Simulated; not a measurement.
**BeSe+ (quartet): the correlation ladder at distance Se1–Be2 = 2.793 Å, cc-pVDZ**

Aim: climb from Hartree-Fock through coupled cluster and multireference methods for BeSe+ (quartet) at one geometry and basis, and see what each rung misses.

Method: cc-pVDZ, core rule «outside noble gas», up to 15 orbitals frozen; program: unnamed code, Gaussian basis.

Plan: UHF; CCSD(T) on ROHF; CCSD(T) on UHF; BCCD(T) on ROHF; CISD as a restricted active space (open shells left free, so some higher excitations enter); CCSDT(Q) on ROHF; CCSDT(Q) on UHF; CASSCF and MRCISD+Q, 5 electrons in 5 orbitals; CASSCF and NEVPT2, 5 electrons in 5 orbitals; Full CI.

40 further runs of the same task are left out: 18 for a known fault of the program, 17 that didn't finish, 5 set aside as unsound or not needed. Runs told in other sessions of the task aren't counted.

### Step 1. The geometry

The geometry derives from a PBE0/def2-TZVP stationary point (not a proven minimum). One bond is set to the value named and the two fragments are kept rigid. No spin-orbit coupling is included. The filled d shell of Se may be among the frozen orbitals whatever the setting's name suggests.

2 atoms, charge 1, spin multiplicity 4.

Atoms are counted from 1 here; the program's logs count them from 0.

No contacts short enough for the rule that draws bonds.

In the tables R marks a restricted open-shell determinant and U an unrestricted one; 'pair' is the active space of 5 electrons in 5 orbitals; energies count from the table's Hartree-Fock row.

### Step 2. UHF

in.yaml

```yaml
crystal:
  periodic: [false, false, false]
  atoms:
    - {symbol: Se, position_ang: [0.000000, 0.000000, 0.000000]}
    - {symbol: Be, position_ang: [0.000000, 0.000000, 2.793000]}
basis:
  gaussian: {orbitals: cc-pVDZ}
total_charge: 1
magnetization: {spin_polarized: true, initial_magnetization: 3}
hamiltonian: {xc: hf}
output: {orbitals: {seedname: orbitals}}
```

Launch:

```
> dft run in.yaml --threads 1 --pin off --events-out ev --progress --plain --max-ram 2393MiB
```

Output:

```text
Functional definition: HF
  name "HF"
  cite "Fock, Z. Phys. 61, 126 (1930) doi:10.1007/BF01340294"
  parent pbe
  exchange = exact_x
  correlation = 0
456 factors; integrals over basis functions are off by at most 9.9e-4 eV
mean field evaluation 1: about -65690.9927 eV, gradient 6.9e0 eV
mean field evaluation 2: about -65691.0035 eV, gradient 6.9e0 eV
mean field evaluation 4: about -65691.5795 eV, gradient 1.4e0 eV
mean field evaluation 8: about -65691.6743 eV, gradient 1.4e-1 eV
mean field evaluation 16: about -65691.2272 eV, gradient 1.5e0 eV
mean field evaluation 32: about -65691.4544 eV, gradient 2.5e0 eV
mean field -65691.67525353 eV, -2414.1245381504 hartree, gradient 3.3e-5 eV, S^2 3.787012; 0 other end points of the search recorded, 0 dependent functions left out
reference -65691.67525353 eV, -2414.1245381504 hartree; 20, 17 occupied and 21, 24 virtual orbitals, 456 factors
Total energy: -65691.67525353 eV, -2414.1245381504 hartree
```

It took 0.57 s on 1 thread of AMD EPYC 7B13, shared host.

From the report: ⟨S²⟩ of the determinant 3.787 (pure quartet: 3.75).

### Step 3. CCSD(T) on ROHF

in.yaml

```yaml
crystal:
  periodic: [false, false, false]
  atoms:
    - {symbol: Se, position_ang: [0.000000, 0.000000, 0.000000]}
    - {symbol: Be, position_ang: [0.000000, 0.000000, 2.793000]}
basis:
  gaussian: {orbitals: cc-pVDZ}
total_charge: 1
magnetization: {spin_polarized: false, initial_magnetization: 3}
correlation: {method: ccsd_t, electrons: outside_noble_gas}
```

Same command.

Output (excerpt; [...] marks lines left out):

```text
Functional definition: HF
  name "HF"
  cite "Fock, Z. Phys. 61, 126 (1930) doi:10.1007/BF01340294"
  parent pbe
[...]
456 factors; integrals over basis functions are off by at most 9.9e-4 eV
[...]
mean field -65691.49947980 eV, -2414.1180785849 hartree, gradient 9.4e-7 eV, S^2 3.750000; 6 other end points of the search recorded, 0 dependent functions left out
determinant -65691.49947980 eV, -2414.1180785849 hartree, with singles and doubles -65694.36665961 eV, -2414.2234454995 hartree
determinant -65690.13805834 eV, -2414.0680472691 hartree, with singles and doubles -65692.77217585 eV, -2414.1648493022 hartree
determinant -65688.17542941 eV, -2413.9959219864 hartree, with singles and doubles -65691.20795003 eV, -2414.1073650635 hartree
15 core orbitals not correlated: weight in the atoms' cores, before any rotation towards them, 1.000 or more for the frozen orbitals, at most 0.000 for the correlated occupied ones
reference -65691.49947980 eV, -2414.1180785849 hartree; 5, 2 occupied and 21, 24 virtual orbitals, 456 factors
second order -2.22468439 eV of doubles, -0.08767961 eV of singles
cycle   1  -2.86566660 eV  change   -3.3e-2 eV  update   2.0e-2
[...]
cycle  10  -2.88319899 eV  change    2.2e-6 eV  update   8.0e-6
perturbative correction -0.07122188 eV, -0.0026173558 hartree
Total energy: -65694.45390067 eV, -2414.2266515495 hartree
```

Wall time 1.8 s (1 thread of AMD EPYC 7B13, shared host).

From the report: correlation -2.9544 eV; T1 0.043; largest double amplitude 0.07.

### Step 4. CCSD(T) on UHF

in.yaml, as its differences from that of step 3:

```diff
@@ -8,3 +8,3 @@
 total_charge: 1
-magnetization: {spin_polarized: false, initial_magnetization: 3}
+magnetization: {spin_polarized: true, initial_magnetization: 3}
 correlation: {method: ccsd_t, electrons: outside_noble_gas}
```

Same command.

Output (excerpt; [...] marks lines left out):

```text
Functional definition: HF
  name "HF"
  cite "Fock, Z. Phys. 61, 126 (1930) doi:10.1007/BF01340294"
  parent pbe
[...]
456 factors; integrals over basis functions are off by at most 9.9e-4 eV
[...]
mean field -65691.67525353 eV, -2414.1245381504 hartree, gradient 2.6e-6 eV, S^2 3.787011; 4 other end points of the search recorded, 0 dependent functions left out
determinant -65691.67525353 eV, -2414.1245381504 hartree, with singles and doubles -65694.39457681 eV, -2414.2244714378 hartree
determinant -65690.23809053 eV, -2414.0717233842 hartree, with singles and doubles -65692.78012994 eV, -2414.1651416095 hartree
determinant -65688.34675550 eV, -2414.0022181040 hartree, with singles and doubles -65691.20747331 eV, -2414.1073475446 hartree
15 core orbitals not correlated: weight in the atoms' cores, before any rotation towards them, 1.000 or more for the frozen orbitals, at most 0.000 for the correlated occupied ones
reference -65691.67525353 eV, -2414.1245381504 hartree; 5, 2 occupied and 21, 24 virtual orbitals, 456 factors
second order -2.16351414 eV of doubles, -0.00000000 eV of singles
cycle   1  -2.71631504 eV  change   -3.0e-2 eV  update   1.6e-2
[...]
cycle  10  -2.72884722 eV  change   -2.4e-6 eV  update   6.5e-6
perturbative correction -0.06142544 eV, -0.0022573432 hartree
Total energy: -65694.46552619 eV, -2414.2270787793 hartree
```

Run time: 1.4 s. Hardware: 1 thread of AMD EPYC 7B13, shared host.

From the report: ⟨S²⟩ of the determinant 3.787 (pure quartet: 3.75); correlation -2.7903 eV; T1 0.025; largest double amplitude 0.06.

### Step 5. BCCD(T) on ROHF

in.yaml, as its differences from that of step 4:

```diff
@@ -8,3 +8,3 @@
 total_charge: 1
-magnetization: {spin_polarized: true, initial_magnetization: 3}
-correlation: {method: ccsd_t, electrons: outside_noble_gas}
+magnetization: {spin_polarized: false, initial_magnetization: 3}
+correlation: {method: bccd_t, electrons: outside_noble_gas}
```

Launched as before.

Output (excerpt; [...] marks lines left out):

```text
Functional definition: HF
  name "HF"
  cite "Fock, Z. Phys. 61, 126 (1930) doi:10.1007/BF01340294"
  parent pbe
[...]
456 factors; integrals over basis functions are off by at most 9.9e-4 eV
[...]
mean field -65691.49947980 eV, -2414.1180785849 hartree, gradient 9.4e-7 eV, S^2 3.750000; 6 other end points of the search recorded, 0 dependent functions left out
determinant -65691.49947980 eV, -2414.1180785849 hartree, with singles and doubles -65694.36665961 eV, -2414.2234454995 hartree
determinant -65690.13805834 eV, -2414.0680472691 hartree, with singles and doubles -65692.77217585 eV, -2414.1648493022 hartree
determinant -65688.17542941 eV, -2413.9959219864 hartree, with singles and doubles -65691.20795003 eV, -2414.1073650635 hartree
15 core orbitals not correlated: weight in the atoms' cores, before any rotation towards them, 1.000 or more for the frozen orbitals, at most 0.000 for the correlated occupied ones
reference -65691.49947980 eV, -2414.1180785849 hartree; 5, 2 occupied and 21, 24 virtual orbitals, 456 factors
second order -2.22468439 eV of doubles, -0.08767961 eV of singles
cycle   1  -2.88351889 eV  change   -5.1e-2 eV  update   2.1e-2
[...]
cycle  11  -2.89375282 eV  change   -3.8e-6 eV  update   4.8e-6
perturbative correction -0.06176394 eV, -0.0022697829 hartree
Total energy: -65694.45499656 eV, -2414.2266918225 hartree
```

Wall time 1.8 s (1 thread of AMD EPYC 7B13, shared host).

From the report: correlation -2.9555 eV; largest double amplitude 0.06.

### Step 6. CISD as a restricted active space (open shells left free, so some higher excitations enter)

in.yaml, as its differences from that of step 5:

```diff
@@ -9,2 +9,2 @@
 magnetization: {spin_polarized: false, initial_magnetization: 3}
-correlation: {method: bccd_t, electrons: outside_noble_gas}
+correlation: {active_space: {ras: {orbitals: [2, 3, 21], electrons: 7, max_holes: 2, max_particles: 2}, fixed_orbitals: true}}
```

The command is unchanged.

Output:

```text
Functional definition: HF
  name "HF"
  cite "Fock, Z. Phys. 61, 126 (1930) doi:10.1007/BF01340294"
  parent pbe
  exchange = exact_x
  correlation = 0
456 factors; integrals over basis functions are off by at most 9.9e-4 eV
mean field evaluation 1: about -65690.9561 eV, gradient 7.2e0 eV
mean field evaluation 2: about -65690.9649 eV, gradient 7.2e0 eV
mean field evaluation 4: about -65691.4229 eV, gradient 1.3e0 eV
mean field evaluation 8: about -65691.4853 eV, gradient 5.3e-1 eV
mean field evaluation 16: about -65691.4995 eV, gradient 9.6e-7 eV
mean field evaluation 32: about -65690.7726 eV, gradient 2.7e0 eV
mean field -65691.49947980 eV, -2414.1180785849 hartree, gradient 9.4e-7 eV, S^2 3.750000; 4 other end points of the search recorded, 0 dependent functions left out
reference -65691.49947980 eV, -2414.1180785849 hartree; 20, 17 occupied and 21, 24 virtual orbitals, 456 factors
state -65694.29383663 eV, -2414.2207693044 hartree
Total energy: -65694.29383663 eV, -2414.2207693044 hartree
```

Wall time 1.3 s (1 thread of AMD EPYC 7B13, shared host).

From the report: 6,478 determinants.

### Step 7. CCSDT(Q) on ROHF

in.yaml, as its differences from that of step 6:

```diff
@@ -9,2 +9,2 @@
 magnetization: {spin_polarized: false, initial_magnetization: 3}
-correlation: {active_space: {ras: {orbitals: [2, 3, 21], electrons: 7, max_holes: 2, max_particles: 2}, fixed_orbitals: true}}
+correlation: {method: ccsdt_q, electrons: outside_noble_gas}
```

Launched as before.

Output (excerpt; [...] marks lines left out):

```text
Functional definition: HF
  name "HF"
  cite "Fock, Z. Phys. 61, 126 (1930) doi:10.1007/BF01340294"
  parent pbe
[...]
767 factors; integrals over basis functions are off by at most 1.7e-7 eV
[...]
mean field -65691.49950309 eV, -2414.1180794409 hartree, gradient 1.1e-6 eV, S^2 3.750000; 4 other end points of the search recorded, 0 dependent functions left out
[...]
determinant -65691.49950309 eV, -2414.1180794409 hartree, with singles and doubles -65694.36669715 eV, -2414.2234468791 hartree
determinant -65690.13807945 eV, -2414.0680480450 hartree, with singles and doubles -65692.77133394 eV, -2414.1648183625 hartree
determinant -65688.17550178 eV, -2413.9959246460 hartree, with singles and doubles -65691.20849313 eV, -2414.1073850220 hartree
15 core orbitals not correlated: weight in the atoms' cores, before any rotation towards them, 1.000 or more for the frozen orbitals, at most 0.000 for the correlated occupied ones
reference -65691.49950309 eV, -2414.1180794409 hartree; 5, 2 occupied and 21, 24 virtual orbitals, 767 factors
second order -2.22469441 eV of doubles, -0.08767906 eV of singles
cycle   1  -2.68959715 eV  change   -3.8e-1 eV  update   6.2e-2
[...]
cycle  18  -2.97281880 eV  change    8.3e-8 eV  update   4.4e-7
perturbative correction -0.00493881 eV, -0.0001814979 hartree
Total energy: -65694.47726070 eV, -2414.2275100148 hartree
```

It took 4.5 s on 1 thread of AMD EPYC 7B13, shared host.

From the report: correlation -2.9778 eV; T1 0.047; largest double amplitude 0.08.

(Continued in part 2 of 2.)
